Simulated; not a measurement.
# C₂H₁₁AlClNSi: single points with varied inputs, part 2 of 2

Gaussian basis; the settings change from run to run. Earlier steps stand in the parts before.

### Step 6. r2SCAN0/aug-cc-pVTZ

Options: charge -1, multiplicity 2, D4 dispersion.

Contents of in.yaml:

```yaml
crystal:
  periodic: [false, false, false]
  atoms:
    - {symbol: C, position_ang: [-0.698309, -0.751422, 2.044515]}
    - {symbol: Al, position_ang: [0.708727, -0.383807, 0.728927]}
    - {symbol: C, position_ang: [0.978594, -1.553779, -0.823563]}
    - {symbol: Cl, position_ang: [2.550230, 0.395012, 1.561131]}
    - {symbol: N, position_ang: [0.078329, 1.409524, -0.082412]}
    - {symbol: Si, position_ang: [-0.898526, 1.285914, -1.572695]}
    - {symbol: H, position_ang: [-0.792081, 0.041100, 2.794588]}
    - {symbol: H, position_ang: [-0.488208, -1.674532, 2.594176]}
    - {symbol: H, position_ang: [-1.680219, -0.884335, 1.575753]}
    - {symbol: H, position_ang: [1.685472, -1.144344, -1.551710]}
    - {symbol: H, position_ang: [0.052829, -1.798205, -1.356000]}
    - {symbol: H, position_ang: [1.399209, -2.507050, -0.485012]}
    - {symbol: H, position_ang: [-0.416942, 1.875704, 0.673845]}
    - {symbol: H, position_ang: [0.944400, 1.927615, -0.217007]}
    - {symbol: H, position_ang: [0.021252, 0.883402, -2.655146]}
    - {symbol: H, position_ang: [-1.515696, 2.601829, -1.872852]}
    - {symbol: H, position_ang: [-1.947961, 0.276972, -1.316339]}
basis:
  gaussian: {orbitals: aug-cc-pVTZ}
total_charge: -1
magnetization: {spin_polarized: true, initial_magnetization: 1}
hamiltonian: {xc: {name: r2SCAN0}, dispersion: d4}
output: {forces: true}
```

The run is started by

```
$ dft run in.yaml --threads 4 --pin off --events-out ev --progress --plain --max-ram 11315MiB
```

What it wrote (excerpt; [...] marks lines left out):

```text
Functional definition: r2SCAN0
  name "r2SCAN0"
  cite "Bursch, Neugebauer, Ehlert & Grimme, J. Chem. Phys. 156, 134105 (2022) doi:10.1063/5.0086040"
  cite "Furness, Kaplan, Ning, Perdew & Sun, J. Phys. Chem. Lett. 11, 8208 (2020) doi:10.1021/acs.jpclett.0c02405"
  cite "Furness, Kaplan, Ning, Perdew & Sun, J. Phys. Chem. Lett. 11, 9248 (2020) doi:10.1021/acs.jpclett.0c03077"
  parent r2scan
[...]
2388 factors; their error is unknown
[...]
mean field -30742.19589938 eV, -1129.7548614933 hartree, gradient 2.1e-5 eV, S^2 0.750739; 10 other end points of the search recorded, 0 dependent functions left out
[...]
reference -30742.19597388 eV, -1129.7548642312 hartree; 38, 37 occupied and 503, 504 virtual orbitals, 2388 factors
Total energy: -30742.35402181 eV, -1129.7606723854 hartree
Atom 0 at    -0.698309    -0.751422     2.044515 Å, force    -0.029654    -0.261573     0.208267 eV/Å
[...]
Atom 7 at    -0.488208    -1.674532     2.594176 Å, force    -0.046433     0.032746     0.000356 eV/Å
Atom 8 at    -1.680219    -0.884335     1.575753 Å, force     0.174764     0.072798     0.053696 eV/Å
Atom 9 at     1.685472    -1.144344    -1.551710 Å, force    -0.126143    -0.012055     0.125526 eV/Å
Atom 10 at     0.052829    -1.798205    -1.356000 Å, force     0.126463     0.079417     0.092627 eV/Å
Atom 11 at     1.399209    -2.507050    -0.485012 Å, force    -0.028753     0.042161    -0.066147 eV/Å
Atom 12 at    -0.416942     1.875704     0.673845 Å, force    -0.150129     0.227748     0.002618 eV/Å
Atom 13 at     0.944400     1.927615    -0.217007 Å, force    -0.060899     0.201204    -0.125773 eV/Å
Atom 14 at     0.021252     0.883402    -2.655146 Å, force     0.087607    -0.040125     0.004589 eV/Å
Atom 15 at    -1.515696     2.601829    -1.872852 Å, force    -0.010731    -0.109375    -0.059097 eV/Å
Atom 16 at    -1.947961     0.276972    -1.316339 Å, force    -0.003236    -0.067699     0.057992 eV/Å
Dipole moment:     0.092116    -1.665660    -0.426302 e Å
```

Run time: 4.6 min. Hardware: 4 threads of Arm Neoverse V2, shared host; peak memory 3.8 GiB.

Largest force 0.919 eV/Å, ⟨S²⟩ 0.751.

### Step 7. BHLYP/def2-TZVP

This run has D3(BJ) dispersion.

Changes to in.yaml since step 6:

```diff
@@ -21,6 +21,3 @@
 basis:
-  gaussian: {orbitals: aug-cc-pVTZ}
-total_charge: -1
-magnetization: {spin_polarized: true, initial_magnetization: 1}
-hamiltonian: {xc: {name: r2SCAN0}, dispersion: d4}
-output: {forces: true}
+  gaussian: {orbitals: def2-TZVP}
+hamiltonian: {xc: {name: BHLYP}, dispersion: d3bj}
```

The command is unchanged.

What it wrote:

```text
Functional definition: BHLYP
  name "BHLYP"
  cite "Becke, J. Chem. Phys. 98, 1372 (1993) doi:10.1063/1.464304"
  cite "Becke, Phys. Rev. A 38, 3098 (1988) doi:10.1103/PhysRevA.38.3098"
  cite "Lee, Yang & Parr, Phys. Rev. B 37, 785 (1988) doi:10.1103/PhysRevB.37.785"
  parameter a = 0.5
  exchange = (1 - a)*b88_x + a*exact_x
  correlation = lyp_c
1954 factors; their error is unknown
mean field evaluation 1: about -30733.8489 eV, gradient 7.1e1 eV
mean field evaluation 2: about -30735.4977 eV, gradient 6.3e1 eV
mean field evaluation 4: about -30744.4946 eV, gradient 2.7e0 eV
mean field evaluation 8: about -30744.5097 eV, gradient 1.4e-1 eV
mean field evaluation 16: about -30744.6918 eV, gradient 1.4e-4 eV
mean field -30744.69181145 eV, -1129.8465845702 hartree, gradient 4.3e-5 eV, S^2 0.000000; 0 other end points of the search recorded, 0 dependent functions left out
reference -30744.69205104 eV, -1129.8465933750 hartree; 37, 37 occupied and 233, 233 virtual orbitals, 1954 factors
Total energy: -30745.34874464 eV, -1129.8707264195 hartree
```

It took 4.7 s on 4 threads of Arm Neoverse V2, shared host; peak memory 0.73 GiB.

### Step 8. RPA/6-31G

Set apart from the defaults: correlated electrons set to all, the search for lower states set to full.

Changes to in.yaml since step 7:

```diff
@@ -21,3 +21,5 @@
 basis:
-  gaussian: {orbitals: def2-TZVP}
-hamiltonian: {xc: {name: BHLYP}, dispersion: d3bj}
+  gaussian: {orbitals: 6-31G}
+hamiltonian: {xc: {name: r2SCAN}}
+correlation: {method: rpa, electrons: all}
+scf: {lower_state_search: full}
```

The command is unchanged.

What it wrote:

```text
Functional definition: r2SCAN
  name "r2SCAN"
  cite "Furness, Kaplan, Ning, Perdew & Sun, J. Phys. Chem. Lett. 11, 8208 (2020) doi:10.1021/acs.jpclett.0c02405"
  cite "Furness, Kaplan, Ning, Perdew & Sun, J. Phys. Chem. Lett. 11, 9248 (2020) doi:10.1021/acs.jpclett.0c03077"
  parent r2scan
  parameter k0 = 0.174
  parameter k1 = 0.065
  parameter a1 = 4.9479
  exchange = r2scan_x(k0 = k0, k1 = k1, a1 = a1)
  correlation = r2scan_c
1156 factors; integrals over basis functions are off by at most 1.9e-4 eV
mean field evaluation 1: about -30721.3014 eV, gradient 8.0e1 eV
mean field evaluation 2: about -30721.2799 eV, gradient 8.0e1 eV
mean field evaluation 4: about -30735.3949 eV, gradient 1.3e1 eV
mean field evaluation 8: about -30735.7882 eV, gradient 2.5e-1 eV
mean field evaluation 16: about -30735.7884 eV, gradient 4.3e-6 eV
mean field -30735.78838879 eV, -1129.5193898223 hartree, gradient 4.4e-6 eV, S^2 0.000000; 0 other end points of the search recorded, 0 dependent functions left out
reference -30663.75828939 eV, -1126.8723324934 hartree; 37, 37 occupied and 51, 51 virtual orbitals, 1156 factors
Total energy: -30683.91988774 eV, -1127.6132575667 hartree
```

It took 4.9 s on 4 threads of Arm Neoverse V2, shared host.

### Step 9. RPBE/def2-TZVP

Options: charge -1, multiplicity 2, atoms shaken by 0.08 Å, a point charge of -1.00 e beside it, D4 dispersion, the search for lower states set to off.

Contents of in.yaml:

```yaml
crystal:
  periodic: [false, false, false]
  atoms:
    - {symbol: C, position_ang: [-0.551011, -0.794204, 2.000001]}
    - {symbol: Al, position_ang: [0.730758, -0.377055, 0.657403]}
    - {symbol: C, position_ang: [1.078603, -1.610828, -0.723154]}
    - {symbol: Cl, position_ang: [2.581457, 0.376468, 1.559964]}
    - {symbol: N, position_ang: [0.102101, 1.472621, -0.158647]}
    - {symbol: Si, position_ang: [-0.928419, 1.060245, -1.556246]}
    - {symbol: H, position_ang: [-0.745112, 0.075859, 2.842075]}
    - {symbol: H, position_ang: [-0.584585, -1.812524, 2.498418]}
    - {symbol: H, position_ang: [-1.914417, -0.978015, 1.533368]}
    - {symbol: H, position_ang: [1.832435, -1.327978, -1.605709]}
    - {symbol: H, position_ang: [0.187001, -1.850817, -1.407222]}
    - {symbol: H, position_ang: [1.477294, -2.673477, -0.477074]}
    - {symbol: H, position_ang: [-0.422069, 1.800482, 0.759924]}
    - {symbol: H, position_ang: [1.002238, 1.793822, -0.131618]}
    - {symbol: H, position_ang: [-0.023395, 0.953830, -2.653167]}
    - {symbol: H, position_ang: [-1.536227, 2.669536, -1.808555]}
    - {symbol: H, position_ang: [-2.025100, 0.301507, -1.308500]}
basis:
  gaussian: {orbitals: def2-TZVP, point_charges: [{charge: -1.00, position_ang: [6.117, -0.700, 0.014]}]}
total_charge: -1
magnetization: {spin_polarized: true, initial_magnetization: 1}
hamiltonian: {xc: {name: RPBE}, dispersion: d4}
scf: {lower_state_search: off}
output: {forces: true}
```

Same command.

What it wrote (excerpt; [...] marks lines left out):

```text
Functional definition: RPBE
  name "RPBE"
  cite "Hammer, Hansen & Nørskov, Phys. Rev. B 59, 7413 (1999) doi:10.1103/PhysRevB.59.7413"
  cite "Perdew, Burke & Ernzerhof, Phys. Rev. Lett. 77, 3865 (1996) doi:10.1103/PhysRevLett.77.3865"
[...]
1766 factors; their error is unknown
[...]
mean field -30738.40106602 eV, -1129.6154039395 hartree, gradient 7.7e-6 eV, S^2 0.752457; 0 other end points of the search recorded, 0 dependent functions left out
[...]
reference -30738.40112367 eV, -1129.6154060584 hartree; 38, 37 occupied and 232, 233 virtual orbitals, 1766 factors
Total energy: -30739.99854069 eV, -1129.6741100512 hartree
Atom 0 at    -0.551011    -0.794204     2.000001 Å, force    -5.105671    -0.023122     1.979065 eV/Å
Atom 1 at     0.730758    -0.377055     0.657403 Å, force     0.672478     1.330908    -0.012202 eV/Å
[...]
Atom 9 at     1.832435    -1.327978    -1.605709 Å, force    -0.982364     0.023069     1.865810 eV/Å
Atom 10 at     0.187001    -1.850817    -1.407222 Å, force     0.389154     0.229774     0.924169 eV/Å
Atom 11 at     1.477294    -2.673477    -0.477074 Å, force    -0.464794     1.202669     0.176081 eV/Å
Atom 12 at    -0.422069     1.800482     0.759924 Å, force     0.609317    -0.004778    -1.445981 eV/Å
Atom 13 at     1.002238     1.793822    -0.131618 Å, force     3.422915     1.779391    -0.504529 eV/Å
Atom 14 at    -0.023395     0.953830    -2.653167 Å, force     0.739011    -0.762889    -0.943524 eV/Å
Atom 15 at    -1.536227     2.669536    -1.808555 Å, force     0.273574    -1.324701     0.323455 eV/Å
Atom 16 at    -2.025100     0.301507    -1.308500 Å, force    -2.162443    -2.096252     0.524200 eV/Å
Dipole moment:     0.982385    -0.431462     0.318608 e Å
Checks for a lower state left out: stability, starts, cluster_reference, orbital_swaps, neighbouring_geometries, increment
```

Wall time 5.5 s (4 threads of Arm Neoverse V2, shared host); peak memory 0.47 GiB.

Largest force 5.476 eV/Å, ⟨S²⟩ 0.752.

### Step 10. r2SCAN0/STO-3G

Set apart from the defaults: atoms shaken by 0.03 Å, the search for lower states set to full.

Contents of in.yaml:

```yaml
crystal:
  periodic: [false, false, false]
  atoms:
    - {symbol: C, position_ang: [-0.703564, -0.760740, 2.020127]}
    - {symbol: Al, position_ang: [0.716666, -0.397564, 0.735634]}
    - {symbol: C, position_ang: [0.988167, -1.570544, -0.902565]}
    - {symbol: Cl, position_ang: [2.554681, 0.396653, 1.572116]}
    - {symbol: N, position_ang: [0.090404, 1.399549, -0.105344]}
    - {symbol: Si, position_ang: [-0.880162, 1.270057, -1.516872]}
    - {symbol: H, position_ang: [-0.726692, 0.064848, 2.779370]}
    - {symbol: H, position_ang: [-0.554580, -1.680663, 2.601399]}
    - {symbol: H, position_ang: [-1.709389, -0.855614, 1.564716]}
    - {symbol: H, position_ang: [1.675712, -1.173398, -1.556053]}
    - {symbol: H, position_ang: [0.074466, -1.781708, -1.397610]}
    - {symbol: H, position_ang: [1.447735, -2.536120, -0.478204]}
    - {symbol: H, position_ang: [-0.387577, 1.944395, 0.624863]}
    - {symbol: H, position_ang: [0.926982, 1.951713, -0.225826]}
    - {symbol: H, position_ang: [-0.009918, 0.907122, -2.655295]}
    - {symbol: H, position_ang: [-1.535490, 2.599739, -1.918387]}
    - {symbol: H, position_ang: [-1.917333, 0.293380, -1.326868]}
basis:
  gaussian: {orbitals: STO-3G}
hamiltonian: {xc: {name: r2SCAN0}}
scf: {lower_state_search: full}
```

Same command.

What it wrote (excerpt; [...] marks lines left out):

```text
Functional definition: r2SCAN0
  name "r2SCAN0"
  cite "Bursch, Neugebauer, Ehlert & Grimme, J. Chem. Phys. 156, 134105 (2022) doi:10.1063/5.0086040"
  cite "Furness, Kaplan, Ning, Perdew & Sun, J. Phys. Chem. Lett. 11, 8208 (2020) doi:10.1021/acs.jpclett.0c02405"
  cite "Furness, Kaplan, Ning, Perdew & Sun, J. Phys. Chem. Lett. 11, 9248 (2020) doi:10.1021/acs.jpclett.0c03077"
  parent r2scan
[...]
650 factors; integrals over basis functions are off by at most 7.9e-5 eV
[...]
mean field -30389.88386274 eV, -1116.8076329524 hartree, gradient 1.1e-5 eV, S^2 0.000000; 0 other end points of the search recorded, 0 dependent functions left out
reference -30389.88386914 eV, -1116.8076331877 hartree; 37, 37 occupied and 16, 16 virtual orbitals, 650 factors
Total energy: -30389.88386914 eV, -1116.8076331877 hartree
```

Wall time 1.8 s (4 threads of Arm Neoverse V2, shared host).

### Step 11. The runs in one table

| level | charge | multiplicity | geometry | functions | energy (eV) | time |
| --- | --- | --- | --- | --- | --- | --- |
| wB97X-V/STO-3G | 0 | 1 | relaxed | 53 | -30389.454 | 3.8 s |
| B97/def2-TZVP | 0 | 1 | shaken | 270 | -30736.786 | 12 s |
| B2PLYP/aug-cc-pVDZ | 1 | 2 | relaxed | 249 | -30720.995 | 98 s |
| wB97M-V/pcseg-2 | 0 | 1 | relaxed, point charge | 346 | -30742.952 | 26 s |
| r2SCAN0/aug-cc-pVTZ | -1 | 2 | relaxed | 541 | -30742.354 | 4.6 min |
| BHLYP/def2-TZVP | 0 | 1 | relaxed | 270 | -30745.349 | 4.7 s |
| RPA/6-31G | 0 | 1 | relaxed | 88 | -30683.920 | 4.9 s |
| RPBE/def2-TZVP | -1 | 2 | shaken, point charge | 270 | -30739.999 | 5.5 s |
| r2SCAN0/STO-3G | 0 | 1 | shaken | 53 | -30389.884 | 1.8 s |

### Step 12. What came out

What follows sums up all 2 parts.

```
                                         quantity                         value
                                             runs                             9
                                         quickest         r2SCAN0/STO-3G, 1.8 s
                                          slowest  r2SCAN0/aug-cc-pVTZ, 4.6 min
spread of total energies, same state and geometry                      355.9 eV
```

What this shows: r2SCAN0/aug-cc-pVTZ took 159 times as long as r2SCAN0/STO-3G. The jobs differ in tasks and options as well as level. Total energies at one charge and spin differ by 356 eV between levels, so only differences within one level mean anything.
